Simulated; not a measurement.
# LiBH4: properties at the relaxed cell

This session takes LiBH4 and sets out to relax it again with other functionals.

The COD cell was measured well above room temperature, so it is larger than a cold one.

Program: an electronic-structure code. Level of theory: DFT PBE+D3(BJ), scalar-relativistic, plane waves, PAW. These are calculated values, not measurements.

1 further run of the same task is left out (set aside as unsound or not needed).

## 1. Starting point

It takes space group P6_3mc (No. 186, hexagonal). The conventional cell has a = 4.123 Å, b = 4.123 Å, c = 7.022 Å, α = 90.00°, β = 90.00°, γ = 120.00°. Li (site symmetry 3m) is surrounded by 7 H at 1.84 to 2.06 Å and 3 B at 2.42 Å. Around B (site symmetry 3m) lie 4 H at 1.21 to 1.22 Å. H (site symmetry 3m) is surrounded by 1 B at 1.21 Å. H (site symmetry m) is surrounded by 1 B at 1.22 Å.

Structure file:

```
CELL_PARAMETERS angstrom
4.12303 0.00000 0.00000
-2.06152 3.57065 0.00000
0.00000 0.00000 7.02228
ATOMIC_POSITIONS crystal
Li 0.33333 0.66667 0.11434
Li 0.66667 0.33333 0.61434
B 0.33333 0.66667 0.54953
B 0.66667 0.33333 0.04953
H 0.33333 0.66667 0.37691
H 0.66667 0.33333 0.87691
H 0.17272 0.34543 0.60841
H 0.82728 0.17272 0.10841
H 0.65457 0.82728 0.60841
H 0.82728 0.65457 0.10841
H 0.17272 0.82728 0.60841
H 0.34543 0.17272 0.10841
```

This cell was relaxed beforehand with the same method: volume 8.62 Å³/atom, gap on the mesh 6.84 eV.

## 2. The cell under LDA

The input, input.yaml:

```yaml
crystal:
  lattice:
    - [4.1230338116, 0.0, 0.0]
    - [-2.0615169058, 3.5706520215, 0.0]
    - [0.0, 0.0, 7.0222810176]
  atoms:
    - { symbol: Li, position: [0.3333333333, 0.6666666667, 0.1143405845] }
    - { symbol: Li, position: [0.6666666667, 0.3333333333, 0.6143405845] }
    - { symbol: B, position: [0.3333333333, 0.6666666667, 0.5495288921] }
    - { symbol: B, position: [0.6666666667, 0.3333333333, 0.0495288921] }
    - { symbol: H, position: [0.3333333333, 0.6666666667, 0.3769085401] }
    - { symbol: H, position: [0.6666666667, 0.3333333333, 0.8769085401] }
    - { symbol: H, position: [0.1727153388, 0.3454306777, 0.6084073277] }
    - { symbol: H, position: [0.8272846612, 0.1727153388, 0.1084073277] }
    - { symbol: H, position: [0.6545693223, 0.8272846612, 0.6084073277] }
    - { symbol: H, position: [0.8272846612, 0.6545693223, 0.1084073277] }
    - { symbol: H, position: [0.1727153388, 0.8272846612, 0.6084073277] }
    - { symbol: H, position: [0.3454306777, 0.1727153388, 0.1084073277] }
basis:
  ecutwfc: 420
kpoints:
  mp_grid: { grid: [6, 6, 4] }
hamiltonian:
  xc: lda
scf:
  occupations: { method: gaussian, width: 0.02 }
output:
  forces: true
  stress: true
  eigenvalues: true
relax:
  adjacent_minimum: "off"
  f_tol: 0.005
  max_steps: 50
  cell: { stress_tol: 0.05 }
```

Started as:

```
> dft run input.yaml --threads 4 --pin off --max-ram 10240MiB --backend cpu --events-out ev --progress --plain --runs-dir out
```

Output:

```text
Warning: RAYON_NUM_THREADS=4 ignored (pool sized by the plan → 4); use --threads N
Engine: dft, aarch64-unknown-linux-gnu
Pseudopotentials: kind: paw
Pseudopotential: Li, paw, valence charge 3, recommended cutoff 420 eV (normal), Li.paw
Pseudopotential: B, paw, valence charge 3, recommended cutoff 420 eV (normal), B.paw
Pseudopotential: H, paw, valence charge 1, recommended cutoff 420 eV (normal), H.paw
Functional definition: SPW92
  exchange = slater_x
  correlation = pw_c
Crystal: 12 atoms, lattice volume = 103.381 Å³
Basis set: ecut = 420 eV, 2027 PW (Γ)
Bands: 22, of which v1, the nominal top of the filled ones, is band 10 counted from 1 (9 counted from 0)
Symmetry: 12 space group operations
Space group: P63mc (ITA 186), of the structure as read, at distance tolerance 4.7e-5 Å
k-points: 21 of 144 (time reversal used)
Non-local potential: Li, projectors of the file, l = 0: 3, l = 1: 2, l = 2: 1
Non-local potential: B, projectors of the file, l = 0: 2, l = 1: 2, l = 2: 1
Non-local potential: H, projectors of the file, l = 0: 2, l = 1: 1
PAW form: soft (Blöchl's): semilocal exchange-correlation on the pseudo side does not see the compensation charge
PAW frozen core: B, regenerated for the run's functional, and the local potential with it (the file was generated under x = pbe(κ = 0.804, μ = 0.2195149727645171), c = pbe(β = 0.06672455060314922))
PAW one-centre angular grid: Li, 110 points (default); XC on 64 Gauss nodes
PAW one-centre angular grid: B, 110 points (default); XC on 64 Gauss nodes
PAW one-centre angular grid: H, 110 points (default); XC on 64 Gauss nodes
Initial density: superposition of atomic densities (neutral atoms: chi_scale 0, normalization atom), corrected by the library's trained network
Initial wavefunctions: pseudopotential atomic-orbital guess
Functional: x = slater, c = lda
SCF iter   1: F=—  HF=-831.210975 eV  |F-HF|=—  |Δ(HF+E_count)|=         —  Δρ=1.18e-2  dr2=9.73e-2  ethr=1.77e-3  ⟨swp⟩=6.4  Hψ=2471  notcnv=0  defer=13
preconditioner: auto → Resta (q_TF=auto, 2.075 Å⁻¹)  ε∞=2.4  [insulator: Δε(μ)=6.305 eV  Ē_g=12.347 eV  σ=0.020 eV  W_gap=1.00  n_scr=22 (ndim 8)  ℏωp=14.6 eV  f_vac=0.065  D(μ)=0.00/eV (n_scr^D=0)  ε∞_Penn≈2.4]
SCF iter   2: F=—  HF=-831.177106 eV  |F-HF|=—  |Δ(HF+E_count)|=   3.39e-2  Δρ=5.32e-3  dr2=2.29e-2  ethr=4.87e-4  ⟨swp⟩=1.0  Hψ=630  notcnv=0  defer=49
SCF iter   3: F=—  HF=-831.168691 eV  |F-HF|=—  |Δ(HF+E_count)|=   8.41e-3  Δρ=5.73e-4  dr2=3.00e-4  ethr=1.14e-4  ⟨swp⟩=3.0  Hψ=710  notcnv=0  defer=103
SCF iter   4: F=—  HF=-831.168776 eV  |F-HF|=—  |Δ(HF+E_count)|=   8.43e-5  Δρ=1.81e-4  dr2=4.34e-5  ethr=1.50e-6  ⟨swp⟩=2.2  Hψ=486  notcnv=0  defer=107
SCF iter   5: F=—  HF=-831.168801 eV  |F-HF|=—  |Δ(HF+E_count)|=   2.55e-5  Δρ=3.25e-5  dr2=1.53e-6  ethr=2.17e-7  ⟨swp⟩=2.0  Hψ=519  notcnv=0  defer=107
SCF iter   6: F=-831.168802 eV  HF=-831.168802 eV  |F-HF|=1.76e-8  |Δ(HF+E_count)|=   4.42e-7  Δρ=4.93e-6  dr2=3.56e-8  ethr=5.00e-10  ⟨swp⟩=8.6  Hψ=2331  notcnv=0
SCF 1 converged in 6 iterations: F = -831.168802 eV  dr2 = 3.56e-8
relax step   1: F+E_penalty+E_count = -831.16880160 eV  Δ(F+E_penalty+E_count) = +0.000e0 eV  max|allowed force component| = 1.205e-1 eV/Å  Δτ_max = 0.0000 Å  P = -0.310 GPa  Ω = 103.381 Å³  (6 SCF iters, dr2 threshold 1.00e-7 eV, accepted)
Crystal: 12 atoms, lattice volume = 100.235 Å³
Basis set: ecut = 420 eV, 1967 PW (Γ)
Initial density: handed on by an earlier stage of this run
Initial wavefunctions: those handed on with the density
iter 1 solved again at ethr=2.89e-5 eV; its pass at ethr=3.10e-3 eV (dr2=5.77e-3 eV) is discarded
SCF iter   1: F=—  HF=-831.187687 eV  |F-HF|=—  |Δ(HF+E_count)|=         —  Δρ=2.74e-3  dr2=5.82e-3  ethr=2.89e-5  ⟨swp⟩=2.6  Hψ=2319  notcnv=0
preconditioner: auto → Resta (q_TF=auto, 2.086 Å⁻¹)  ε∞=2.4  [insulator: Δε(μ)=6.372 eV  Ē_g=12.560 eV  σ=0.020 eV  W_gap=1.00  n_scr=22 (ndim 8)  ℏωp=14.8 eV  f_vac=0.015  D(μ)=0.00/eV (n_scr^D=0)  ε∞_Penn≈2.4]
SCF iter   2: F=—  HF=-831.186730 eV  |F-HF|=—  |Δ(HF+E_count)|=   9.57e-4  Δρ=1.36e-3  dr2=1.65e-3  ethr=2.89e-5  ⟨swp⟩=1.0  Hψ=462  notcnv=0
SCF iter   3: F=—  HF=-831.186535 eV  |F-HF|=—  |Δ(HF+E_count)|=   1.95e-4  Δρ=1.57e-4  dr2=3.02e-5  ethr=8.24e-6  ⟨swp⟩=2.0  Hψ=624  notcnv=0
SCF iter   4: F=—  HF=-831.186547 eV  |F-HF|=—  |Δ(HF+E_count)|=   1.22e-5  Δρ=5.96e-5  dr2=5.14e-6  ethr=1.51e-7  ⟨swp⟩=2.5  Hψ=623  notcnv=0
SCF iter   5: F=-831.186546 eV  HF=-831.186546 eV  |F-HF|=8.28e-8  |Δ(HF+E_count)|=   1.19e-6  Δρ=1.36e-5  dr2=1.15e-7  ethr=4.53e-9  ⟨swp⟩=5.7  Hψ=2064  notcnv=0
SCF 2 converged in 5 iterations: F = -831.186546 eV  dr2 = 1.15e-7
relax step   2: F+E_penalty+E_count = -831.18654618 eV  Δ(F+E_penalty+E_count) = -1.774e-2 eV  max|allowed force component| = 2.659e-2 eV/Å  Δτ_max = 0.0192 Å  P = -0.068 GPa  Ω = 100.235 Å³  energy of the carried Pulay correction = +3.579e-3 eV  (5 SCF iters, dr2 threshold 9.07e-7 eV, accepted)
Crystal: 12 atoms, lattice volume = 99.502 Å³
Basis set: ecut = 420 eV, 1955 PW (Γ)
iter 1 solved again at ethr=2.63e-6 eV; its pass at ethr=3.10e-3 eV (dr2=5.26e-4 eV) is discarded
SCF iter   1: F=—  HF=-831.188348 eV  |F-HF|=—  |Δ(HF+E_count)|=         —  Δρ=7.90e-4  dr2=5.26e-4  ethr=2.63e-6  ⟨swp⟩=2.0  Hψ=2245  notcnv=0
preconditioner: auto → Resta (q_TF=auto, 2.088 Å⁻¹)  ε∞=2.4  [insulator: Δε(μ)=6.350 eV  Ē_g=12.575 eV  σ=0.020 eV  W_gap=1.00  n_scr=22 (ndim 8)  ℏωp=14.9 eV  f_vac=0.021  D(μ)=0.00/eV (n_scr^D=0)  ε∞_Penn≈2.4]
SCF iter   2: F=—  HF=-831.188261 eV  |F-HF|=—  |Δ(HF+E_count)|=   8.69e-5  Δρ=4.04e-4  dr2=1.31e-4  ethr=2.63e-6  ⟨swp⟩=1.0  Hψ=462  notcnv=0
SCF iter   3: F=—  HF=-831.188255 eV  |F-HF|=—  |Δ(HF+E_count)|=   6.27e-6  Δρ=4.97e-5  dr2=3.64e-6  ethr=6.56e-7  ⟨swp⟩=2.1  Hψ=595  notcnv=0
SCF iter   4: F=—  HF=-831.188256 eV  |F-HF|=—  |Δ(HF+E_count)|=   4.24e-7  Δρ=1.44e-5  dr2=3.10e-7  ethr=1.82e-8  ⟨swp⟩=2.0  Hψ=623  notcnv=0
SCF iter   5: F=-831.188256 eV  HF=-831.188256 eV  |F-HF|=3.98e-9  |Δ(HF+E_count)|=   1.41e-7  Δρ=2.60e-6  dr2=6.73e-9  ethr=2.21e-10  ⟨swp⟩=4.9  Hψ=1646  notcnv=0
SCF 3 converged in 5 iterations: F = -831.188256 eV  dr2 = 6.73e-9
relax step   3: F+E_penalty+E_count = -831.18825572 eV  Δ(F+E_penalty+E_count) = -1.710e-3 eV  max|allowed force component| = 1.575e-2 eV/Å  Δτ_max = 0.0131 Å  P = -0.002 GPa  Ω = 99.502 Å³  energy of the carried Pulay correction = +4.427e-3 eV  (5 SCF iters, dr2 threshold 4.42e-8 eV, accepted)
[... 9 lines left out ...]
relax step   4: F+E_penalty+E_count = -831.18930394 eV  Δ(F+E_penalty+E_count) = -1.048e-3 eV  max|allowed force component| = 1.111e-2 eV/Å  Δτ_max = 0.0199 Å  P = +0.009 GPa  Ω = 99.061 Å³  energy of the carried Pulay correction = +4.942e-3 eV  (5 SCF iters, dr2 threshold 1.55e-8 eV, accepted)
[... 9 lines left out ...]
relax step   5: F+E_penalty+E_count = -831.18927883 eV  Δ(F+E_penalty+E_count) = +2.511e-5 eV  max|allowed force component| = 7.433e-2 eV/Å  Δτ_max = 0.0104 Å  P = +0.104 GPa  Ω = 98.947 Å³  energy of the carried Pulay correction = +5.075e-3 eV  (5 SCF iters, dr2 threshold 7.71e-9 eV, rejected (line search))
[... 10 lines left out ...]
relax step   6: F+E_penalty+E_count = -831.18937458 eV  Δ(F+E_penalty+E_count) = -7.064e-5 eV  max|allowed force component| = 2.538e-3 eV/Å  Δτ_max = 0.0050 Å  P = +0.003 GPa  Ω = 99.064 Å³  energy of the carried Pulay correction = +4.938e-3 eV  (6 SCF iters, accepted)
[... 10 lines left out ...]
relax step   7: F+E_penalty+E_count = -831.18953439 eV  Δ(F+E_penalty+E_count) = -1.598e-4 eV  max|allowed force component| = 4.347e-4 eV/Å  Δτ_max = 0.0063 Å  P = -0.001 GPa  Ω = 98.951 Å³  energy of the carried Pulay correction = +5.070e-3 eV  (6 SCF iters, accepted)
Initial wavefunctions: pseudopotential atomic-orbital guess (no wavefunctions were taken with the density)
iter 1 solved again at ethr=3.31e-8 eV; its pass at ethr=3.10e-3 eV (dr2=6.63e-6 eV) is discarded
SCF iter   1: F=—  HF=-831.185118 eV  |F-HF|=—  |Δ(HF+E_count)|=         —  Δρ=1.26e-4  dr2=1.52e-6  ethr=3.31e-8  ⟨swp⟩=3.0  Hψ=3704  notcnv=0
preconditioner: auto → Resta (q_TF=auto, 2.090 Å⁻¹)  ε∞=2.4  [insulator: Δε(μ)=6.362 eV  Ē_g=12.579 eV  σ=0.020 eV  W_gap=1.00  n_scr=22 (ndim 8)  ℏωp=14.9 eV  f_vac=0.022  D(μ)=0.00/eV (n_scr^D=0)  ε∞_Penn≈2.4]
SCF iter   2: F=—  HF=-831.185120 eV  |F-HF|=—  |Δ(HF+E_count)|=   2.15e-6  Δρ=6.48e-5  dr2=3.92e-7  ethr=7.62e-9  ⟨swp⟩=1.0  Hψ=462  notcnv=0
SCF iter   3: F=—  HF=-831.185121 eV  |F-HF|=—  |Δ(HF+E_count)|=   9.06e-7  Δρ=1.01e-6  dr2=4.78e-10  ethr=1.96e-9  ⟨swp⟩=1.0  Hψ=462  notcnv=0
SCF iter   4: F=-831.185121 eV  HF=-831.185121 eV  |F-HF|=6.15e-11  |Δ(HF+E_count)|=  3.85e-10  Δρ=3.05e-7  dr2=8.70e-11  ethr=1.00e-12  ⟨swp⟩=4.0  Hψ=1152  notcnv=0
SCF 8 converged in 4 iterations: F = -831.185121 eV  dr2 = 8.70e-11
relax step   8: F+E_penalty+E_count = -831.18512060 eV  Δ(F+E_penalty+E_count) = +4.414e-3 eV  max|allowed force component| = 6.545e-4 eV/Å  Δτ_max = 0.0000 Å  P = -0.042 GPa  Ω = 98.951 Å³  stress off target by 4.63e-2 GPa  SCF on the basis re-selected at this cell (its energy is not comparable with the rows above)  (4 SCF iters)
basis re-selected at this cell: Δ(F+E_penalty+E_count) = +4.414e-3 eV, ΔP = -0.041 GPa vs the last step (what re-selecting the basis moved, of the pressure what is left beyond the Pulay correction that the steps carried, after the strain that the cell walked since its last selection, with what the two solves' SCF thresholds leave and, on support functions, any second-order correction that the steps lacked; it is no measure of the basis error at this ecutwfc). This SCF's stress stands 4.63e-2 GPa from its target on what of the cell is left free (relax.cell.stress_tol is 5.00e-2 GPa) and its largest allowed force component is 6.54e-4 eV/Å (relax.f_tol is 5.00e-3 eV/Å): within both
SCF converged after 4 iterations
Free energy (F): -831.185121 eV
Harris-Foulkes:  -831.185121 eV  (|F-HF|=6.15e-11)
Internal energy: -831.185121 eV  (E = F + TS)
E sigma→0 (E₀):  -831.185121 eV
Fermi energy:    0.824930 eV
--- Per-component energies (eV) ---
  E_band       = -253.517971
  E_kinetic    = 253.414694
  E_local      = -575.890541  (includes V_loc(G=0)·N_el)
  E_nonlocal   = -29.517905
  E_hartree    = 164.836172
  E_xc         = -156.204902
  E_vxc        = -196.468519  (∫ρ·V_xc dr)
  E_paw        = -186.563441  (= ΣΔE_a)
  E_vpaw       = -34.717977  (= ΣTr[D̂ρ^β])
  E_aug_tail   = -0.009977  (compensation charges beyond the density's cutoff)
  E_ewald      = -301.340890
  E_core_change = 0.091669  (= ΣΔE_core)
  E_smearing   = -0.000000  (= −TS)
  E_closure    = 0.000000  (closes the sum)
  Σ components = -831.185121   (vs F -831.185121, Δ=0.00e0)
--- Forces (eV/Å), atoms counted from 1 ---
  atom   1  Li    -0.00000000    -0.00000000     0.00009498
  atom   2  Li     0.00000000     0.00000000     0.00009498
  atom   3  B      0.00000000     0.00000000     0.00025425
  atom   4  B     -0.00000000    -0.00000000     0.00025425
  atom   5  H      0.00000000     0.00000000    -0.00065462
  atom   6  H     -0.00000000    -0.00000000    -0.00065462
  atom   7  H     -0.00000000    -0.00051918     0.00010147
  atom   8  H      0.00044963    -0.00025959     0.00010147
  atom   9  H      0.00044963     0.00025959     0.00010147
  atom  10  H      0.00000000     0.00051918     0.00010147
  atom  11  H     -0.00044963     0.00025959     0.00010147
  atom  12  H     -0.00044963    -0.00025959     0.00010147
  max |Σ_I F_I| component: 1.98e-6 eV/Å
--- Stress (GPa, compression-positive) ---
       -0.039746       0.000000       0.000000
        0.000000      -0.039746      -0.000000
        0.000000      -0.000000      -0.046251
  P = ⅓ Tr σ = -0.0419 GPa (-0.419 kbar)
--- Band table (eV; the first three rows and the last of 21) ---
  k-point 0: bands = ["-44.5032", "-44.5028", "-9.4632", "-8.5939", "-4.7788", "-2.4465", "-2.3921", "-2.3921", "-2.3562", "-2.3562", "4.7326", "4.9931", "5.6221", "5.6221", "5.8091", "5.8439", "5.8439", "7.3691", "8.7407", "10.4712", "10.4740", "10.4740"]
  k-point 1: bands = ["-44.5031", "-44.5028", "-9.3647", "-8.7627", "-4.4312", "-2.8053", "-2.3860", "-2.3860", "-2.3604", "-2.3604", "4.8715", "4.9913", "5.6134", "5.6134", "5.7628", "5.7628", "5.8266", "6.9629", "9.2808", "10.6406", "10.9601", "10.9601"]
  k-point 2: bands = ["-44.5030", "-44.5030", "-9.0960", "-9.0960", "-3.6249", "-3.6249", "-2.3722", "-2.3722", "-2.3722", "-2.3722", "4.9848", "4.9848", "5.6455", "5.6455", "5.6455", "5.6455", "6.2381", "6.2381", "10.2853", "10.2853", "12.1263", "12.1263"]
  k-point 20: bands = ["-44.5022", "-44.5022", "-8.1170", "-8.1170", "-5.0190", "-5.0190", "-3.7753", "-3.7753", "-2.5739", "-2.5739", "4.9534", "4.9534", "5.9183", "5.9183", "7.7093", "7.7093", "8.4526", "8.4526", "9.4071", "9.4071", "12.0153", "12.0153"]
--- Relaxed structure (7 steps of the walk, 6 accepted, 1 SCFs on fresh bases) ---
  F+E_penalty+E_count = -831.18512060 eV   max|allowed force component| = 6.545e-4 eV/Å   (the final SCF, on the basis selected at the relaxed cell)
  cell:  # Å, volume = 98.9512 Å³
    - [4.069705052146853, 6.316453065186397e-33, 1.2407318520901848e-33]
    - [-2.0348525260734265, 3.5244679610690475, -5.309116339985239e-33]
    - [1.9210848857683058e-33, -1.728976397191475e-33, 6.898660360154302]
  atoms:
    - { symbol: Li, position: [0.33333333333333326, 0.6666666666666665, 0.10630211615006506] }
    - { symbol: Li, position: [0.6666666666666666, 0.33333333333333326, 0.6063021161500649] }
    - { symbol: B, position: [0.33333333333333326, 0.6666666666666665, 0.5511305700982693] }
    - { symbol: B, position: [0.6666666666666666, 0.33333333333333326, 0.05113057009826933] }
    - { symbol: H, position: [0.33333333333333326, 0.6666666666666665, 0.3748059933830611] }
    - { symbol: H, position: [0.6666666666666666, 0.33333333333333326, 0.8748059933830611] }
    - { symbol: H, position: [0.1701195593375688, 0.3402391186751377, 0.6112537733895348] }
    - { symbol: H, position: [0.8298804406624312, 0.1701195593375688, 0.11125377338953488] }
    - { symbol: H, position: [0.6597608813248622, 0.829880440662431, 0.6112537733895348] }
    - { symbol: H, position: [0.8298804406624312, 0.6597608813248624, 0.11125377338953488] }
    - { symbol: H, position: [0.17011955933756887, 0.829880440662431, 0.6112537733895348] }
    - { symbol: H, position: [0.34023911867513773, 0.1701195593375688, 0.11125377338953488] }
```

It took 7.7 s on 4 threads of Arm Neoverse V2, shared host; peak memory 0.37 GiB.

Step by step:

```
step  E - E(step 1) (eV/cell)  largest force component (eV/Å)  pressure (GPa)  volume (Å³)
   1                   0.0000                          0.1205           -0.31       103.38
   2                  -0.0177                          0.0266           -0.07       100.23
   3                  -0.0195                          0.0158            0.00        99.50
   4                  -0.0205                          0.0111            0.01        99.06
   5                  -0.0205                          0.0743            0.10        98.95
   6                  -0.0206                          0.0025            0.00        99.06
   7                  -0.0207                          0.0004            0.00        98.95
   8                  -0.0163                          0.0007           -0.04        98.95
```

Step 1 is the start. Step 8 repeats the geometry before it on a plane-wave basis chosen anew for that cell, so its energy need not be comparable with the rows above. Step 5 was tried and not accepted.

|  | before | after | change |
| --- | --- | --- | --- |
| a (Å) | 4.123 | 4.070 | -1.3 % |
| b (Å) | 4.123 | 4.070 | -1.3 % |
| c (Å) | 7.022 | 6.899 | -1.8 % |
| volume (Å³/atom) | 8.62 | 8.25 | -4.3 % |
| shortest distance (Å) | 1.212 | 1.216 | +0.3 % |
| space group (0.01 Å) | P6_3mc | P6_3mc | same |

Forces and stress were held to the start's 12 operations: a distortion of lower symmetry was not tested.

[end of part 1 of 3]
